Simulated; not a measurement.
# SiO2: element swaps in one structure, part 3 of 4

What happens to the structure of SiO2 under O → Te? Each swap replaces an element on all its sites; cell and atoms are relaxed again.

DFT PBE, scalar-relativistic, plane waves, PAW. The steps go on from the part before.

## 6. The relaxation (SiTe2)

Contents of input.yaml:

```yaml
crystal:
  lattice:
    - [5.7593491237, 3.3251617669, 3.8601498903]
    - [-5.7593491237, 3.3251617669, 3.8601498903]
    - [0.0, -6.6503235339, 3.8601498902]
  atoms:
    - { symbol: Si, position: [0.7116577245, 0.2883422755, 0.5] }
    - { symbol: Si, position: [0.5, 0.7116577245, 0.2883422755] }
    - { symbol: Si, position: [0.2883422755, 0.5, 0.7116577245] }
    - { symbol: Te, position: [0.2732487804, 0.7267512196, 0.5] }
    - { symbol: Te, position: [0.5, 0.2732487804, 0.7267512196] }
    - { symbol: Te, position: [0.7267512196, 0.5, 0.2732487804] }
    - { symbol: Te, position: [0.0, 0.2928529875, 0.7071470125] }
    - { symbol: Te, position: [0.7071470125, 0.0, 0.2928529875] }
    - { symbol: Te, position: [0.2928529875, 0.7071470125, 0.0] }
basis:
  ecutwfc: 420
kpoints:
  mp_grid: { grid: [6, 6, 6] }
hamiltonian:
  xc: pbe
scf:
  occupations: { method: gaussian, width: 0.1 }
output:
  forces: true
  stress: true
  eigenvalues: true
relax:
  adjacent_minimum: "off"
  f_tol: 0.01
  max_steps: 60
  cell: { stress_tol: 0.1 }
```

The run is started by

```bash
$ dft run input.yaml --threads 2 --pin off --max-ram 5120MiB --backend cpu --events-out ev --progress --plain --runs-dir out
```

Output:

```text
Warning: RAYON_NUM_THREADS=2 ignored (pool sized by the plan → 2); use --threads N
Engine: dft, aarch64-unknown-linux-gnu
Pseudopotentials: kind: paw
Pseudopotential: Si, paw, valence charge 4, recommended cutoff 420 eV (normal), Si.paw
Pseudopotential: Te, paw, valence charge 16, recommended cutoff 420 eV (normal), Te.paw
Functional definition: PBE
  parameter kappa = 0.804
  parameter beta = 0.06672455060314922
  exchange = pbe_x(kappa = kappa, mu = beta*pi^2/3)
  correlation = pbe_c(beta = beta)
Crystal: 9 atoms, lattice volume = 443.549 Å³
Basis set: ecut = 420 eV, 8605 PW (Γ), exchange–correlation on 108×108×108 points (8 copies of the dense FFT grid, shifted against one another)
Bands: 65, of which v1, the nominal top of the filled ones, is band 54 counted from 1 (53 counted from 0)
Symmetry: 6 space group operations
Space group: R32 (ITA 155), of the structure as read, at distance tolerance 7.6e-5 Å
k-points: 32 of 216 (time reversal used)
Non-local potential: Si, projectors of the file, l = 0: 2, l = 1: 2, l = 2: 2
Non-local potential: Te, projectors of the file, l = 0: 2, l = 1: 2, l = 2: 2, l = 3: 2
PAW form: soft (Blöchl's): semilocal exchange-correlation on the pseudo side does not see the compensation charge
PAW one-centre angular grid: Si, 110 points (default); XC on 64 Gauss nodes
PAW one-centre angular grid: Te, 590 points (default); XC on 64 Gauss nodes
Initial density: superposition of atomic densities (neutral atoms: chi_scale 0, normalization atom), corrected by the library's trained network
Initial wavefunctions: pseudopotential atomic-orbital guess
Functional: x = pbe(κ = 0.804, μ = 0.2195149727645171), c = pbe(β = 0.06672455060314922)
SCF iter   1: F=—  HF=-43786.071959 eV  |F-HF|=—  |Δ(HF+E_count)|=         —  Δρ=2.27e-3  dr2=3.42e-2  ethr=1.77e-3  ⟨swp⟩=9.3  Hψ=9205  notcnv=0
preconditioner: auto → none  [metal: Δε(μ)=0.098 eV  Ē_g=7.851 eV  σ=0.100 eV  W_gap=0.47  n_scr=74 (ndim 8)  ℏωp=12.2 eV  f_vac=0.301  D(μ)=0.27/eV (n_scr^D=0)  sad-step TF]
SCF iter   2: F=—  HF=-43786.071374 eV  |F-HF|=—  |Δ(HF+E_count)|=   5.86e-4  Δρ=1.25e-3  dr2=1.18e-2  ethr=3.16e-5  ⟨swp⟩=3.0  Hψ=4534  notcnv=0
SCF iter   3: F=—  HF=-43786.074720 eV  |F-HF|=—  |Δ(HF+E_count)|=   3.35e-3  Δρ=9.48e-4  dr2=1.61e-2  ethr=1.10e-5  ⟨swp⟩=3.0  Hψ=4968  notcnv=0
SCF iter   4: F=—  HF=-43786.070892 eV  |F-HF|=—  |Δ(HF+E_count)|=   3.83e-3  Δρ=2.33e-4  dr2=3.22e-4  ethr=1.10e-5  ⟨swp⟩=2.4  Hψ=3140  notcnv=0
SCF iter   5: F=—  HF=-43786.070893 eV  |F-HF|=—  |Δ(HF+E_count)|=   1.29e-6  Δρ=9.91e-5  dr2=8.54e-5  ethr=2.99e-7  ⟨swp⟩=3.0  Hψ=3888  notcnv=0
SCF iter   6: F=—  HF=-43786.070973 eV  |F-HF|=—  |Δ(HF+E_count)|=   7.97e-5  Δρ=4.84e-5  dr2=3.76e-5  ethr=7.91e-8  ⟨swp⟩=3.0  Hψ=4388  notcnv=0  defer=6
SCF iter   7: F=—  HF=-43786.070965 eV  |F-HF|=—  |Δ(HF+E_count)|=   8.07e-6  Δρ=1.49e-5  dr2=2.45e-6  ethr=3.48e-8  ⟨swp⟩=2.0  Hψ=2549  notcnv=0  defer=6
SCF iter   8: F=—  HF=-43786.070964 eV  |F-HF|=—  |Δ(HF+E_count)|=   5.97e-7  Δρ=5.59e-6  dr2=2.45e-7  ethr=2.27e-9  ⟨swp⟩=3.0  Hψ=4043  notcnv=0  defer=9
SCF iter   9: F=-43786.070964 eV  HF=-43786.070964 eV  |F-HF|=1.53e-9  |Δ(HF+E_count)|=   5.39e-8  Δρ=1.26e-6  dr2=7.67e-9  ethr=9.26e-11  ⟨swp⟩=12.4  Hψ=9034  notcnv=0
SCF 1 converged in 9 iterations: F = -43786.070964 eV  dr2 = 7.67e-9
relax step   1: F+E_penalty+E_count = -43786.07096411 eV  Δ(F+E_penalty+E_count) = +0.000e0 eV  max|allowed force component| = 4.380e-2 eV/Å  Δτ_max = 0.0000 Å  P = +0.144 GPa  Ω = 443.549 Å³  (9 SCF iters, dr2 threshold 1.00e-7 eV, accepted)
Crystal: 9 atoms, lattice volume = 450.856 Å³
Basis set: ecut = 420 eV, 8791 PW (Γ), exchange–correlation on 108×108×108 points (8 copies of the dense FFT grid, shifted against one another)
Initial density: handed on by an earlier stage of this run
Initial wavefunctions: those handed on with the density
iter 1 solved again at ethr=8.21e-6 eV; its pass at ethr=3.10e-3 eV (dr2=8.87e-3 eV) is discarded
SCF iter   1: F=—  HF=-43786.072996 eV  |F-HF|=—  |Δ(HF+E_count)|=         —  Δρ=9.92e-4  dr2=8.90e-3  ethr=8.21e-6  ⟨swp⟩=2.0  Hψ=11147  notcnv=0
preconditioner: auto → Resta (q_TF=auto, 2.150 Å⁻¹)  ε∞=3.4  [insulator: Δε(μ)=0.130 eV  Ē_g=7.829 eV  σ=0.100 eV  W_gap=0.51  n_scr=74 (ndim 8)  ℏωp=12.1 eV  f_vac=0.312  D(μ)=0.38/eV (n_scr^D=0)  ε∞_Penn≈3.4]
SCF iter   2: F=—  HF=-43786.070990 eV  |F-HF|=—  |Δ(HF+E_count)|=   2.01e-3  Δρ=5.62e-4  dr2=2.02e-3  ethr=8.21e-6  ⟨swp⟩=2.0  Hψ=2430  notcnv=0
SCF iter   3: F=—  HF=-43786.070609 eV  |F-HF|=—  |Δ(HF+E_count)|=   3.81e-4  Δρ=1.22e-4  dr2=1.16e-4  ethr=1.87e-6  ⟨swp⟩=2.0  Hψ=2649  notcnv=0
SCF iter   4: F=—  HF=-43786.070651 eV  |F-HF|=—  |Δ(HF+E_count)|=   4.28e-5  Δρ=3.76e-5  dr2=1.31e-5  ethr=1.08e-7  ⟨swp⟩=2.0  Hψ=2784  notcnv=0
SCF iter   5: F=—  HF=-43786.070658 eV  |F-HF|=—  |Δ(HF+E_count)|=   7.01e-6  Δρ=1.07e-5  dr2=1.39e-6  ethr=1.21e-8  ⟨swp⟩=2.0  Hψ=2852  notcnv=0
SCF iter   6: F=—  HF=-43786.070659 eV  |F-HF|=—  |Δ(HF+E_count)|=   3.25e-7  Δρ=5.19e-6  dr2=3.09e-7  ethr=2.53e-10  ⟨swp⟩=9.0  Hψ=9057  notcnv=0
SCF iter   7: F=-43786.070659 eV  HF=-43786.070659 eV  |F-HF|=3.16e-8  |Δ(HF+E_count)|=   7.24e-8  Δρ=1.35e-6  dr2=1.99e-8  ethr=2.53e-10  ⟨swp⟩=5.7  Hψ=7053  notcnv=0
SCF 2 converged in 7 iterations: F = -43786.070659 eV  dr2 = 1.99e-8
relax step   2: F+E_penalty+E_count = -43786.07065860 eV  Δ(F+E_penalty+E_count) = +3.055e-4 eV  max|allowed force component| = 9.539e-2 eV/Å  Δτ_max = 0.0297 Å  P = +0.013 GPa  Ω = 450.856 Å³  energy of the carried Pulay correction = -6.052e-4 eV  (7 SCF iters, dr2 threshold 2.74e-7 eV, accepted)
Crystal: 9 atoms, lattice volume = 448.570 Å³
Basis set: ecut = 420 eV, 8779 PW (Γ), exchange–correlation on 108×108×108 points (8 copies of the dense FFT grid, shifted against one another)
iter 1 solved again at ethr=2.38e-6 eV; its pass at ethr=3.10e-3 eV (dr2=2.57e-3 eV) is discarded
SCF iter   1: F=—  HF=-43786.075942 eV  |F-HF|=—  |Δ(HF+E_count)|=         —  Δρ=5.72e-4  dr2=2.71e-3  ethr=2.38e-6  ⟨swp⟩=2.3  Hψ=9313  notcnv=0
preconditioner: auto → none  [metal: Δε(μ)=0.132 eV  Ē_g=7.823 eV  σ=0.100 eV  W_gap=0.48  n_scr=74 (ndim 8)  ℏωp=12.1 eV  f_vac=0.307  D(μ)=0.34/eV (n_scr^D=0)]
SCF iter   2: F=—  HF=-43786.075405 eV  |F-HF|=—  |Δ(HF+E_count)|=   5.37e-4  Δρ=3.51e-4  dr2=8.09e-4  ethr=2.38e-6  ⟨swp⟩=2.0  Hψ=2756  notcnv=0
SCF iter   3: F=—  HF=-43786.075259 eV  |F-HF|=—  |Δ(HF+E_count)|=   1.45e-4  Δρ=1.75e-4  dr2=1.19e-4  ethr=7.49e-7  ⟨swp⟩=2.0  Hψ=2600  notcnv=0
SCF iter   4: F=—  HF=-43786.075293 eV  |F-HF|=—  |Δ(HF+E_count)|=   3.33e-5  Δρ=7.37e-5  dr2=5.35e-5  ethr=1.10e-7  ⟨swp⟩=2.8  Hψ=3622  notcnv=0
SCF iter   5: F=—  HF=-43786.075283 eV  |F-HF|=—  |Δ(HF+E_count)|=   9.68e-6  Δρ=2.22e-5  dr2=1.12e-6  ethr=4.95e-8  ⟨swp⟩=2.1  Hψ=2671  notcnv=0
SCF iter   6: F=-43786.075283 eV  HF=-43786.075283 eV  |F-HF|=3.07e-8  |Δ(HF+E_count)|=   5.12e-7  Δρ=5.45e-6  dr2=7.24e-8  ethr=5.27e-10  ⟨swp⟩=8.4  Hψ=8887  notcnv=0
SCF 3 converged in 6 iterations: F = -43786.075283 eV  dr2 = 7.24e-8
relax step   3: F+E_penalty+E_count = -43786.07528344 eV  Δ(F+E_penalty+E_count) = -4.625e-3 eV  max|allowed force component| = 8.831e-3 eV/Å  Δτ_max = 0.0183 Å  P = -0.017 GPa  Ω = 448.570 Å³  energy of the carried Pulay correction = -4.169e-4 eV  (6 SCF iters, dr2 threshold 5.69e-7 eV, accepted)
Initial wavefunctions: pseudopotential atomic-orbital guess (no wavefunctions were taken with the density)
iter 1 solved again at ethr=1.45e-6 eV; its pass at ethr=3.10e-3 eV (dr2=1.56e-3 eV) is discarded
SCF iter   1: F=—  HF=-43786.070819 eV  |F-HF|=—  |Δ(HF+E_count)|=         —  Δρ=1.08e-4  dr2=2.71e-6  ethr=1.45e-6  ⟨swp⟩=3.0  Hψ=13800  notcnv=0
eigensolver tolerance schedule: the retry pair's looser diagonalisation over-reported the residual by 576.45 of it (diagonalisation noise at 0.37 of the residual, at the tolerance the schedule requests for it); recorded, not acted on — ethr = c·dr2/N_el stays at c = 1.0e-1
preconditioner: auto → none  [metal: Δε(μ)=0.130 eV  Ē_g=7.819 eV  σ=0.100 eV  W_gap=0.49  n_scr=74 (ndim 8)  ℏωp=12.1 eV  f_vac=0.308  D(μ)=0.36/eV (n_scr^D=0)]
SCF iter   2: F=—  HF=-43786.074191 eV  |F-HF|=—  |Δ(HF+E_count)|=   3.37e-3  Δρ=5.39e-5  dr2=5.49e-7  ethr=2.51e-9  ⟨swp⟩=4.6  Hψ=5176  notcnv=0
SCF iter   3: F=—  HF=-43786.075242 eV  |F-HF|=—  |Δ(HF+E_count)|=   1.05e-3  Δρ=2.76e-5  dr2=2.65e-7  ethr=5.08e-10  ⟨swp⟩=3.7  Hψ=3388  notcnv=0
SCF iter   4: F=—  HF=-43786.075636 eV  |F-HF|=—  |Δ(HF+E_count)|=   3.93e-4  Δρ=1.06e-5  dr2=2.48e-7  ethr=2.46e-10  ⟨swp⟩=3.3  Hψ=3360  notcnv=0
SCF iter   5: F=—  HF=-43786.075704 eV  |F-HF|=—  |Δ(HF+E_count)|=   6.85e-5  Δρ=2.30e-6  dr2=3.38e-8  ethr=2.29e-10  ⟨swp⟩=3.0  Hψ=2961  notcnv=0
SCF iter   6: F=—  HF=-43786.075706 eV  |F-HF|=—  |Δ(HF+E_count)|=   2.02e-6  Δρ=6.89e-7  dr2=2.17e-9  ethr=3.13e-11  ⟨swp⟩=2.8  Hψ=3640  notcnv=0
SCF iter   7: F=-43786.075706 eV  HF=-43786.075706 eV  |F-HF|=3.14e-8  |Δ(HF+E_count)|=   1.72e-7  Δρ=2.39e-7  dr2=7.03e-11  ethr=1.00e-12  ⟨swp⟩=7.4  Hψ=8730  notcnv=0
SCF 4 converged in 7 iterations: F = -43786.075706 eV  dr2 = 7.03e-11
relax step   4: F+E_penalty+E_count = -43786.07570641 eV  Δ(F+E_penalty+E_count) = -4.230e-4 eV  max|allowed force component| = 8.822e-3 eV/Å  Δτ_max = 0.0000 Å  P = -0.017 GPa  Ω = 448.570 Å³  stress off target by 2.08e-2 GPa  SCF on the basis re-selected at this cell (its energy is not comparable with the rows above)  (7 SCF iters)
basis re-selected at this cell: Δ(F+E_penalty+E_count) = -4.230e-4 eV, ΔP = +0.000 GPa vs the last step (what re-selecting the basis moved, of the pressure what is left beyond the Pulay correction that the steps carried, after the strain that the cell walked since its last selection, with what the two solves' SCF thresholds leave and, on support functions, any second-order correction that the steps lacked; it is no measure of the basis error at this ecutwfc). This SCF's stress stands 2.08e-2 GPa from its target on what of the cell is left free (relax.cell.stress_tol is 1.00e-1 GPa) and its largest allowed force component is 8.82e-3 eV/Å (relax.f_tol is 1.00e-2 eV/Å): within both
SCF converged after 7 iterations
Free energy (F): -43786.075706 eV
Harris-Foulkes:  -43786.075706 eV  (|F-HF|=3.14e-8)
Internal energy: -43786.073920 eV  (E = F + TS)
E sigma→0 (E₀):  -43786.074813 eV
Entropy (-TS):   -0.001787 eV (-0.199 meV/atom)
Fermi energy:    2.874174 eV
--- Per-component energies (eV) ---
  E_band       = -2154.273381
  E_kinetic    = 1197.895105
  E_local      = -12642.461694  (includes V_loc(G=0)·N_el)
  E_nonlocal   = -1785.212236
  E_hartree    = 7060.588569
  E_xc         = -905.923770
  E_vxc        = -757.338920  (∫ρ·V_xc dr)
  E_paw        = -29512.374757  (= ΣΔE_a)
  E_vpaw       = -2288.332423  (= ΣTr[D̂ρ^β])
  E_aug_tail   = -0.001053  (compensation charges beyond the density's cutoff)
  E_ewald      = -7198.584083
  E_smearing   = -0.001787  (= −TS)
  E_closure    = 0.000000  (closes the sum)
  Σ components = -43786.075706   (vs F -43786.075706, Δ=0.00e0)
--- Forces (eV/Å), atoms counted from 1 ---
  atom   1  Si     0.00225777     0.00000000     0.00000000
  atom   2  Si    -0.00112889     0.00195529     0.00000000
  atom   3  Si    -0.00112889    -0.00195529    -0.00000000
  atom   4  Te     0.00343989    -0.00000000     0.00000000
  atom   5  Te    -0.00171994     0.00297903     0.00000000
  atom   6  Te    -0.00171994    -0.00297903    -0.00000000
  atom   7  Te    -0.00441124     0.00764049     0.00000000
  atom   8  Te    -0.00441124    -0.00764049    -0.00000000
  atom   9  Te     0.00882247    -0.00000000     0.00000000
  max |Σ_I F_I| component: 2.08e-17 eV/Å
--- Stress (GPa, compression-positive) ---
       -0.020804      -0.000000       0.000000
       -0.000000      -0.020804      -0.000000
        0.000000      -0.000000      -0.008673
  P = ⅓ Tr σ = -0.0168 GPa (-0.168 kbar)
--- Band table (eV; the first three rows and the last of 32) ---
  k-point 0: bands = ["-34.1720", "-34.1717", "-34.1717", "-34.1715", "-34.1715", "-34.1707", "-33.9967", "-33.9966", "-33.9966", "-33.9302", "-33.9302", "-33.9301", "-33.9006", "-33.9001", "-33.9001", "-33.8615", "-33.8603", "-33.8603", "-33.8448", "-33.8448", "-33.8444", "-33.7100", "-33.7076", "-33.7076", "-33.6209", "-33.6209", "-33.6209", "-33.6011", "-33.6007", "-33.6007", "-9.9212", "-8.9591", "-8.9591", "-8.0903", "-7.9873", "-7.9873", "-5.5148", "-5.5148", "-2.7937", "-2.3688", "-1.0415", "-1.0415", "-0.7775", "-0.0638", "-0.0638", "0.0460", "0.1600", "0.1600", "1.2264", "1.2264", "1.9969", "2.1907", "2.1907", "2.8780", "2.9087", "3.2717", "3.2717", "4.7602", "4.7602", "5.3571", "5.7479", "5.7479", "6.0665", "6.7808", "6.9797"]
  k-point 1: bands = ["-34.1720", "-34.1717", "-34.1717", "-34.1715", "-34.1715", "-34.1707", "-33.9967", "-33.9966", "-33.9965", "-33.9303", "-33.9302", "-33.9301", "-33.9006", "-33.9001", "-33.9001", "-33.8614", "-33.8605", "-33.8600", "-33.8449", "-33.8447", "-33.8444", "-33.7099", "-33.7081", "-33.7072", "-33.6209", "-33.6209", "-33.6209", "-33.6011", "-33.6008", "-33.6006", "-9.8901", "-9.0708", "-8.8790", "-8.1376", "-8.0381", "-7.9243", "-5.7168", "-5.1842", "-2.9054", "-2.2868", "-1.1651", "-1.0044", "-0.8125", "-0.0574", "-0.0133", "0.0167", "0.1367", "0.2318", "1.1813", "1.2700", "1.8228", "2.0205", "2.2155", "2.7177", "3.0445", "3.2508", "3.5966", "4.7353", "4.8596", "5.4830", "5.6780", "5.7855", "6.0973", "6.9143", "7.0872"]
  k-point 2: bands = ["-34.1719", "-34.1717", "-34.1716", "-34.1715", "-34.1715", "-34.1707", "-33.9967", "-33.9966", "-33.9965", "-33.9303", "-33.9302", "-33.9301", "-33.9006", "-33.9002", "-33.9001", "-33.8613", "-33.8608", "-33.8599", "-33.8449", "-33.8446", "-33.8444", "-33.7096", "-33.7087", "-33.7069", "-33.6209", "-33.6209", "-33.6209", "-33.6010", "-33.6009", "-33.6006", "-9.8135", "-9.2076", "-8.8122", "-8.2422", "-8.0424", "-7.8897", "-5.8089", "-4.7990", "-3.1250", "-2.1694", "-1.3146", "-1.0079", "-0.8829", "-0.1125", "-0.0049", "0.1071", "0.2002", "0.2756", "1.0832", "1.3224", "1.5635", "1.8157", "2.2786", "2.5359", "3.0000", "3.5209", "3.9527", "4.6796", "5.0279", "5.5246", "5.7819", "5.8413", "6.2214", "6.8520", "7.2201"]
  k-point 31: bands = ["-34.1719", "-34.1717", "-34.1717", "-34.1715", "-34.1715", "-34.1707", "-33.9966", "-33.9966", "-33.9964", "-33.9304", "-33.9301", "-33.9301", "-33.9004", "-33.9002", "-33.9002", "-33.8611", "-33.8611", "-33.8599", "-33.8450", "-33.8445", "-33.8445", "-33.7092", "-33.7092", "-33.7069", "-33.6209", "-33.6209", "-33.6209", "-33.6009", "-33.6009", "-33.6006", "-9.3443", "-9.2251", "-9.2251", "-8.3709", "-8.3709", "-7.9455", "-4.3857", "-4.2923", "-4.2923", "-2.1273", "-1.4363", "-1.2199", "-1.2199", "-0.1267", "0.0757", "0.0757", "0.3629", "0.3629", "1.0507", "1.2408", "1.4268", "1.4268", "1.7302", "1.7302", "4.5470", "4.5470", "4.6721", "4.9468", "4.9468", "5.1017", "5.1017", "5.8501", "6.4514", "6.9467", "6.9467"]
--- Relaxed structure (3 steps of the walk, 3 accepted, 1 SCFs on fresh bases) ---
  F+E_penalty+E_count = -43786.07570641 eV   max|allowed force component| = 8.822e-3 eV/Å   (the final SCF, on the basis selected at the relaxed cell)
  cell:  # Å, volume = 448.5696 Å³
    - [5.768941179251331, 3.3306997427435716, 3.8908725722075186]
    - [-5.768941179251331, 3.3306997427435716, 3.8908725722075186]
    - [-2.058480214955636e-33, -6.661399485596047, 3.890872572114293]
  atoms:
    - { symbol: Si, position: [0.7122410988962571, 0.2877589011037428, 0.5] }
    - { symbol: Si, position: [0.49999999999999994, 0.7122410988962571, 0.2877589011037429] }
    - { symbol: Si, position: [0.2877589011037428, 0.49999999999999994, 0.7122410988962572] }
    - { symbol: Te, position: [0.27423525890968337, 0.7257647410903164, 0.5] }
    - { symbol: Te, position: [0.49999999999999994, 0.2742352589096835, 0.7257647410903164] }
    - { symbol: Te, position: [0.7257647410903163, 0.49999999999999983, 0.2742352589096837] }
    - { symbol: Te, position: [0.0, 0.2932734515135933, 0.7067265484864066] }
    - { symbol: Te, position: [0.7067265484864066, -1.1102230246251565e-16, 0.29327345151359335] }
    - { symbol: Te, position: [0.2932734515135933, 0.7067265484864065, 5.551115123125783e-17] }
```

Wall time 3.9 min (2 threads of Arm Neoverse V2, shared host); peak memory 1.1 GiB.

The steps of the relaxation:

| step | E - E(step 1) (eV/cell) | largest force component (eV/Å) | pressure (GPa) | volume (Å³) |
| --- | --- | --- | --- | --- |
| 1 | 0.0000 | 0.0438 | 0.14 | 443.55 |
| 2 | 0.0003 | 0.0954 | 0.01 | 450.86 |
| 3 | -0.0043 | 0.0088 | -0.02 | 448.57 |
| 4 | -0.0047 | 0.0088 | -0.02 | 448.57 |

Step 1 is the start. Step 4 repeats the geometry before it on a plane-wave basis chosen anew for that cell, so its energy need not be comparable with the rows above.

Lengths and angles in the start's conventional setting:

|  | before | after | change |
| --- | --- | --- | --- |
| a (Å) | 11.519 | 11.538 | +0.2 % |
| b (Å) | 11.519 | 11.538 | +0.2 % |
| c (Å) | 11.580 | 11.673 | +0.8 % |
| volume (Å³/atom) | 49.28 | 49.84 | +1.1 % |
| shortest distance (Å) | 2.529 | 2.530 | 0.0 % |
| space group (0.01 Å) | R32 | R32 | same |

The run keeps the 6 symmetry operations of the start, so it could not have lowered the symmetry.

(Continued in part 4 of 4.)
